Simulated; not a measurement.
# CrBr2: where the electrons are, part 4 of 4

Aim: see in CrBr2 how the density differs from that of free atoms, which states sit where, where an added electron goes, how the functional moves the density, where a hole goes and how the density follows a moved atom. The geometry is as listed and is not relaxed.

DFT LDA, scalar-relativistic, plane waves, PAW. Earlier steps stand in the parts before.

**7. Removing 0.2 electron a cell**

A uniform background keeps the cell neutral, and the atoms stay fixed.

Contents of input.yaml:

```yaml
crystal:
  lattice:
    - [0.0, -3.66211, 0.0]
    - [-3.744669, 1.831055, 0.0]
    - [0.726847, 0.0, -6.465946]
  atoms:
    - { symbol: Cr, position: [0.0, 0.0, 0.0], spin: 3.49 }
    - { symbol: Br, position: [0.354226, 0.708452, 0.766772], spin: -0.01 }
    - { symbol: Br, position: [0.645774, 0.291548, 0.233228], spin: -0.01 }
magnetization:
  spin_polarized: true
total_charge: 0.2
basis:
  ecutwfc: 500
  fft_grid_basis: typed
kpoints:
  mp_grid: { grid: [8, 8, 6] }
hamiltonian:
  xc: lda
  pseudopotentials: { kind: paw }
scf:
  occupations: { method: gaussian, width: 0.05 }
output:
  forces: true
  stress: true
  eigenvalues: true
  bader: true
  write_density: true
  volumetric_format: npy
  populations: true
```

The run is started by

```
> dft run input.yaml --threads 2 --pin off --max-ram 4096MiB --backend cpu --events-out ev --progress --plain --runs-dir out
```

What it wrote:

```text
Warning: RAYON_NUM_THREADS=2 ignored (pool sized by the plan → 2); use --threads N
Engine: dft, aarch64-unknown-linux-gnu
Pseudopotentials: kind: paw
Pseudopotential: Cr, paw, valence charge 14, recommended cutoff 420 eV (normal), Cr.paw
Pseudopotential: Br, paw, valence charge 7, recommended cutoff 420 eV (normal), Br.paw
Functional definition: SPW92
  exchange = slater_x
  correlation = pw_c
Crystal: 3 atoms, lattice volume = 88.670 Å³
Basis set: ecut = 500 eV, 2259 PW (Γ)
Bands: 20, of which v1, the nominal top of the filled ones, is band 14 counted from 1 (13 counted from 0)
Symmetry: 4 space group operations
Space group: C2/m (ITA 12), of the structure as read, at distance tolerance 4.5e-5 Å
Magnetic group: BNS 12.58 (UNI 65), of the structure as read, at distance tolerance 4.5e-5 Å
k-points: 114 of 384
Non-local potential: Cr, projectors of the file, l = 0: 3, l = 1: 2, l = 2: 3, l = 3: 1
Non-local potential: Br, projectors of the file, l = 0: 2, l = 1: 2, l = 2: 2
PAW form: soft (Blöchl's): semilocal exchange-correlation on the pseudo side does not see the compensation charge
PAW frozen core: Cr, regenerated for the run's functional, and the local potential with it (the file was generated under x = pbe(κ = 0.804, μ = 0.2195149727645171), c = pbe(β = 0.06672455060314922))
PAW frozen core: Br, regenerated for the run's functional, and the local potential with it (the file was generated under x = pbe(κ = 0.804, μ = 0.2195149727645171), c = pbe(β = 0.06672455060314922))
PAW one-centre angular grid: Cr, 590 points (default); XC on 64 Gauss nodes
PAW one-centre angular grid: Br, 110 points (default); XC on 64 Gauss nodes
Initial density: superposition of atomic densities (chi_scale 0.1, normalization cell, long waves kept (reshape's long-wave potential 0.18 eV rms))
Starting moments: Σ|m| = 3.51 μB on 3 of 3 sites
Initial wavefunctions: pseudopotential atomic-orbital guess
Functional: x = slater, c = lda
SCF iter   1: F=—  HF=-8715.255339 eV  |F-HF|=—  |Δ(HF+E_count)|=         —  Δρ=7.93e-2 (↑7.93e-2 ↓1.89e-2)  dr2=1.27e1  dr2_m=1.15e0  M=3.800 μB ∫|m|=4.186 μB  β_m=0.30  ethr=3.10e-3  ⟨swp⟩=6.2  Hψ=23067  notcnv=0
Mixer restart at iter 1: flushing history
preconditioner: auto → Kerker (q_TF=auto, 2.249 Å⁻¹)  [metal: Δε(μ)=0.007 eV  Ē_g=8.585 eV  σ=0.050 eV  W_gap=0.08  n_scr=22 (ndim 8)  ℏωp=17.5 eV  f_vac=0.077  D(μ)=2.61/eV (n_scr^D=22)]
spin=Collinear: Kerker preconditioning applied to the charge; magnetization (m = ρ↑ − ρ↓) channel mixes plain (no charge-response kernel on spin).
SCF iter   2: F=—  HF=-8713.472129 eV  |F-HF|=—  |Δ(HF+E_count)|=    1.78e0  Δρ=3.43e-2 (↑3.43e-2 ↓1.39e-2)  dr2=4.31e0  dr2_m=2.85e-1  M=3.800 μB ∫|m|=4.093 μB  β_m=0.41  ethr=3.10e-3  ⟨swp⟩=3.0  Hψ=11513  notcnv=0  defer=320
SCF iter   3: F=—  HF=-8712.585918 eV  |F-HF|=—  |Δ(HF+E_count)|=   8.86e-1  Δρ=1.04e-2 (↑1.04e-2 ↓8.60e-3)  dr2=1.06e0  dr2_m=2.15e-2  M=3.800 μB ∫|m|=4.047 μB  β_m=0.60  ethr=3.10e-3  ⟨swp⟩=2.7  Hψ=7720  notcnv=0  defer=320
SCF iter   4: F=—  HF=-8712.603350 eV  |F-HF|=—  |Δ(HF+E_count)|=   1.74e-2  Δρ=6.87e-3 (↑6.87e-3 ↓4.53e-3)  dr2=2.05e-1  dr2_m=1.79e-3  M=3.800 μB ∫|m|=4.022 μB  β_m=0.80  ethr=3.10e-3  ⟨swp⟩=2.2  Hψ=7808  notcnv=0  defer=306
SCF iter   5: F=—  HF=-8712.624306 eV  |F-HF|=—  |Δ(HF+E_count)|=   2.10e-2  Δρ=4.28e-3 (↑4.28e-3 ↓1.45e-3)  dr2=3.02e-2  dr2_m=3.30e-3  M=3.800 μB ∫|m|=4.039 μB  β_m=0.90  ethr=7.36e-4  ⟨swp⟩=2.2  Hψ=7845  notcnv=0  defer=306
SCF iter   6: F=—  HF=-8712.628285 eV  |F-HF|=—  |Δ(HF+E_count)|=   3.98e-3  Δρ=1.06e-3 (↑1.06e-3 ↓1.02e-3)  dr2=9.72e-3  dr2_m=1.73e-5  M=3.800 μB ∫|m|=4.038 μB  β_m=0.95  ethr=1.09e-4  ⟨swp⟩=2.3  Hψ=7874  notcnv=0  defer=306
SCF iter   7: F=—  HF=-8712.628640 eV  |F-HF|=—  |Δ(HF+E_count)|=   3.54e-4  Δρ=2.29e-4 (↑2.29e-4 ↓1.89e-4)  dr2=6.59e-4  dr2_m=2.51e-6  M=3.800 μB ∫|m|=4.033 μB  β_m=0.98  ethr=3.50e-5  ⟨swp⟩=2.3  Hψ=6367  notcnv=0  defer=306
SCF iter   8: F=—  HF=-8712.628665 eV  |F-HF|=—  |Δ(HF+E_count)|=   2.55e-5  Δρ=7.07e-5 (↑5.67e-5 ↓7.07e-5)  dr2=2.37e-5  dr2_m=3.74e-7  M=3.800 μB ∫|m|=4.033 μB  β_m=0.99  ethr=2.37e-6  ⟨swp⟩=2.0  Hψ=6107  notcnv=0  defer=306
SCF iter   9: F=—  HF=-8712.628681 eV  |F-HF|=—  |Δ(HF+E_count)|=   1.57e-5  Δρ=1.89e-5 (↑1.81e-5 ↓1.89e-5)  dr2=1.89e-6  dr2_m=3.97e-8  M=3.800 μB ∫|m|=4.033 μB  β_m=0.99  ethr=8.51e-8  ⟨swp⟩=2.3  Hψ=6122  notcnv=0  defer=306
SCF iter  10: F=—  HF=-8712.628682 eV  |F-HF|=—  |Δ(HF+E_count)|=   1.29e-6  Δρ=8.17e-6 (↑8.17e-6 ↓6.21e-6)  dr2=3.31e-7  dr2_m=2.50e-9  M=3.800 μB ∫|m|=4.033 μB  β_m=1.00  ethr=6.81e-9  ⟨swp⟩=2.3  Hψ=6333  notcnv=0  defer=306
SCF iter  11: F=—  HF=-8712.628682 eV  |F-HF|=—  |Δ(HF+E_count)|=   9.80e-8  Δρ=3.90e-6 (↑3.90e-6 ↓2.08e-6)  dr2=4.25e-8  dr2_m=1.00e-9  M=3.800 μB ∫|m|=4.033 μB  β_m=1.00  ethr=1.19e-9  ⟨swp⟩=2.2  Hψ=6340  notcnv=0  defer=306
SCF iter  12: F=-8712.628682 eV  HF=-8712.628682 eV  |F-HF|=2.10e-9  |Δ(HF+E_count)|=   8.64e-9  Δρ=1.43e-6 (↑1.43e-6 ↓6.76e-7)  dr2=4.47e-9  dr2_m=1.85e-10  M=3.800 μB ∫|m|=4.033 μB  ethr=1.53e-10  ⟨swp⟩=5.7  Hψ=19486  notcnv=0
SCF 1 converged in 12 iterations: F = -8712.628682 eV  dr2 = 4.47e-9
the search or the solves at the SCF's close seem to have found levels that the self-consistency loop had missed (the run counts 1). By its estimate they hold under 1e-12 electrons; where the run keeps them, the occupations were computed again with them
SCF converged after 12 iterations
Magnetization: 3.8000 μB (15.8000 up, 12.0000 down)
Absolute magnetization: 4.0297 μB (∫|ρ↑−ρ↓|, with the PAW one-centre terms)
Spin contamination: 0.0518 ħ² per cell (⟨S²⟩ above its minimum at these occupations)
Per-site moments (μB) at R_I (Å): [(3.3838423830144184, 1.0498472339457958), (-0.03331143178101041, 1.0498472339457958), (-0.03331143178101062, 1.049847233945796)]
Free energy (F): -8712.628682 eV
Harris-Foulkes:  -8712.628682 eV  (|F-HF|=2.10e-9)
Internal energy: -8712.625097 eV  (E = F + TS)
E sigma→0 (E₀):  -8712.626889 eV
Entropy (-TS):   -0.003586 eV (-1.195 meV/atom)
Fermi energy:    4.012682 eV
--- Per-component energies (eV) ---
  E_band       = -385.527460
  E_kinetic    = 602.888258
  E_local      = -3156.283054  (includes V_loc(G=0)·N_el)
  E_nonlocal   = 231.819232
  E_hartree    = 1292.250498
  E_xc         = -654.368587
  E_vxc        = -379.001395  (∫ρ·V_xc dr)
  E_paw        = -5466.373498  (= ΣΔE_a)
  E_vpaw       = -269.454330  (= ΣTr[D̂ρ^β])
  E_aug_tail   = 0.000221  (compensation charges beyond the density's cutoff)
  E_ewald      = -1563.336315
  E_core_change = 0.778147  (= ΣΔE_core)
  E_smearing   = -0.003586  (= −TS)
  E_closure    = -0.000000  (closes the sum)
  E_deformation_potential = 1.985535  (in the stress; not in F)
  Σ components = -8712.628682   (vs F -8712.628682, Δ=0.00e0)
--- Forces (eV/Å), atoms counted from 1 ---
  atom   1  Cr     0.00000000     0.00000000     0.00000000
  atom   2  Br    -0.14031837     0.00000000    -0.68648405
  atom   3  Br     0.14031837     0.00000000     0.68648405
  max |Σ_I F_I| component: 0.00e0 eV/Å
--- Stress (GPa, compression-positive) ---
       -4.459233       0.000000      -0.781561
        0.000000      -6.016670       0.000000
       -0.781561       0.000000      -4.672063
  P = ⅓ Tr σ = -5.0493 GPa (-50.493 kbar)
--- Band table (eV; the first three rows and the last of 228) ---
  k-point 0 ↑: bands = ["-68.0013", "-39.7846", "-39.7760", "-39.5195", "-11.5758", "-10.9925", "-1.1539", "0.3587", "0.6027", "1.9539", "1.9716", "2.0600", "2.6976", "3.0325", "3.1729", "4.0360", "5.0845", "6.7136", "7.9941", "10.7298"]
  k-point 1 ↑: bands = ["-68.0013", "-39.7846", "-39.7760", "-39.5195", "-11.5577", "-11.0153", "-1.0527", "0.3646", "0.6093", "1.7962", "1.9386", "1.9650", "2.7204", "3.0322", "3.1789", "4.0550", "5.1043", "6.9905", "8.0265", "10.6838"]
  k-point 2 ↑: bands = ["-68.0013", "-39.7846", "-39.7760", "-39.5195", "-11.5161", "-11.0662", "-0.8066", "0.3765", "0.6248", "1.3068", "1.9080", "1.9315", "2.7395", "3.0318", "3.1868", "4.0872", "5.1437", "7.5972", "8.0873", "10.5030"]
  k-point 113 ↓: bands = ["-64.5085", "-36.5317", "-36.5238", "-35.7926", "-10.9763", "-10.8808", "-0.8903", "-0.2754", "0.3494", "0.9509", "1.1665", "1.6205", "5.9316", "6.2023", "6.2841", "6.5793", "6.9358", "9.3493", "9.6026", "11.5035"]
--- Löwdin populations: 3 sites ---
  site symbol       q [e]    m [muB]
     0     Cr     13.2546     3.8084
     1     Br      7.2018    -0.0279
     2     Br      7.2018    -0.0279
  spilling = 0.005099 (of n_electrons = 27.800000)
--- Bader charges: 3 sites ---
  site symbol  charge [e]  shift [e]    m [muB]
     0     Cr      1.1685     0.0009     3.6814
     1     Br     -0.4842     0.0005     0.0593
     2     Br     -0.4842     0.0005     0.0593
  estimated error of the sums over rays = 1.7e-4 e
```

It took 55 s on 2 threads of Arm Neoverse N1, shared host; peak memory 0.62 GiB.

Change of density for each electron removed.

Density after less before, for each carrier, in a lattice plane of the grid's cell (edges 3.66 and 6.51 Å, at 0.000 of the third edge), which holds Cr.

Ten even steps from '0' (-210.94 × 10⁻³ per Å³) to '9' (49.12 × 10⁻³ per Å³):
```
37988888888897
68988877788898
67888777778887
77777777777777
77777777777777
77777777777777
77777777777777
87777777777777
88877777777788
88877777777788
88877777777788
87777777777777
77777777777777
77777777777777
77777777777777
77777777777777
67888777778887
68988877788898
37988888888897
03567788877653
```
Columns run along the first of these edges and rows up along the second, over one cell in 14 and 20 even steps from the bottom left corner. Atoms in the plane (fractional): Cr at (0.00, 0.00).

On which atoms does the carrier sit?

- In space (atomic cells sized by Bader volumes, not orbital character) the change of density that the hole brings, screening included, divides as Br about 70 % and Cr about 30 %; this need not match the band edge's orbital character.
- Outside the cores it is densest at the edge of the Cr core regions.
- The cell's moment goes from 4.00 to 3.80 μB.

**8. Moving Br3 by 0.10 Å**

The shift is (0.000, 0.100, 0.000) Å; all periodic copies of the atom move with it.

Contents of input.yaml:

```yaml
crystal:
  lattice:
    - [0.0, -3.66211, 0.0]
    - [-3.744669, 1.831055, 0.0]
    - [0.726847, 0.0, -6.465946]
  atoms:
    - { symbol: Cr, position: [0.0, 0.0, 0.0], spin: 3.49 }
    - { symbol: Br, position: [0.354226, 0.708452, 0.766772], spin: -0.01 }
    - { symbol: Br, position: [0.618467338, 0.291548, 0.233228], spin: -0.01 }
magnetization:
  spin_polarized: true
basis:
  ecutwfc: 500
  fft_grid_basis: typed
kpoints:
  mp_grid: { grid: [8, 8, 6] }
hamiltonian:
  xc: lda
  pseudopotentials: { kind: paw }
scf:
  occupations: { method: gaussian, width: 0.05 }
output:
  forces: true
  stress: true
  eigenvalues: true
  bader: true
  write_density: true
  volumetric_format: npy
  populations: true
```

The run is started by

```
> dft run input.yaml --threads 2 --pin off --max-ram 4096MiB --backend cpu --events-out ev --progress --plain --runs-dir out
```

What it wrote, cut to the lines that bear on the results:

```text
Warning: RAYON_NUM_THREADS=2 ignored (pool sized by the plan → 2); use --threads N
[...]
Pseudopotentials: kind: paw
Pseudopotential: Cr, paw, valence charge 14, recommended cutoff 420 eV (normal), Cr.paw
Pseudopotential: Br, paw, valence charge 7, recommended cutoff 420 eV (normal), Br.paw
Functional definition: SPW92
[...]
Crystal: 3 atoms, lattice volume = 88.670 Å³
Basis set: ecut = 500 eV, 2259 PW (Γ)
[...]
--- Löwdin populations: 3 sites ---
  site symbol       q [e]    m [muB]
     0     Cr     13.3323     3.9499
     1     Br      7.2650     0.0006
     2     Br      7.2632     0.0019
  spilling = 0.004983 (of n_electrons = 28.000000)
--- Bader charges: 3 sites ---
  site symbol  charge [e]  shift [e]    m [muB]
     0     Cr      1.0899     0.0010     3.8071
     1     Br     -0.5456     0.0005     0.0957
     2     Br     -0.5444     0.0005     0.0971
  estimated error of the sums over rays = 2.0e-4 e
```

Wall time 2 min (2 threads of Arm Neoverse N1, shared host); peak memory 0.88 GiB.

Change of the density less the rigid motion of the neutral atom's own density.

About 0.05 e is rearranged in the cell. The largest gain outside the cores, 0.02 e/Å³, lies 1.1 Å from a Cr nucleus, and the largest loss, 0.02 e/Å³, 1.2 Å from a Cr nucleus.

The force on it changes by 0.35 eV/Å along the move, against it: a stiffness of about 3.5 eV/Å² for this sublattice shift.

**9. Results**

This closing draws on all 4 parts.

```
                          quantity                                        value
                   gap on the mesh                                      0.26 eV
                          pressure                                     -4.2 GPa
                     Bader charges                         Cr +1.09, Br -0.55 e
                            moment                                 4.00 μB/cell
       the top of the valence band                Cr 3d (75 %) and Br 4p (20 %)
 the bottom of the conduction band                Cr 3d (60 %) and Br 4p (35 %)
                       with r2SCAN  gap 1.07 eV, -0.7 GPa, 1.7 min against 52 s
stiffness against the shift of Br3                                    3.5 eV/Å²
```

Br–Cr (2.55 Å): Δρ is +0.07 e/Å³ at the midpoint, with a peak of 0.09 e/Å³ 1.1 Å from Br: a build-up of bond charge, the mark of a shared pair. In space (atomic cells sized by Bader volumes, not orbital character) the change of density that the added electron brings, screening included, divides as Br about 75 % and Cr about 25 %; this need not match the band edge's orbital character. In space (atomic cells sized by Bader volumes, not orbital character) the change of density that the hole brings, screening included, divides as Br about 70 % and Cr about 30 %; this need not match the band edge's orbital character.

These are semilocal Kohn-Sham gaps, which aren't the measured quantity. Such gaps usually fall short of the measured ones.
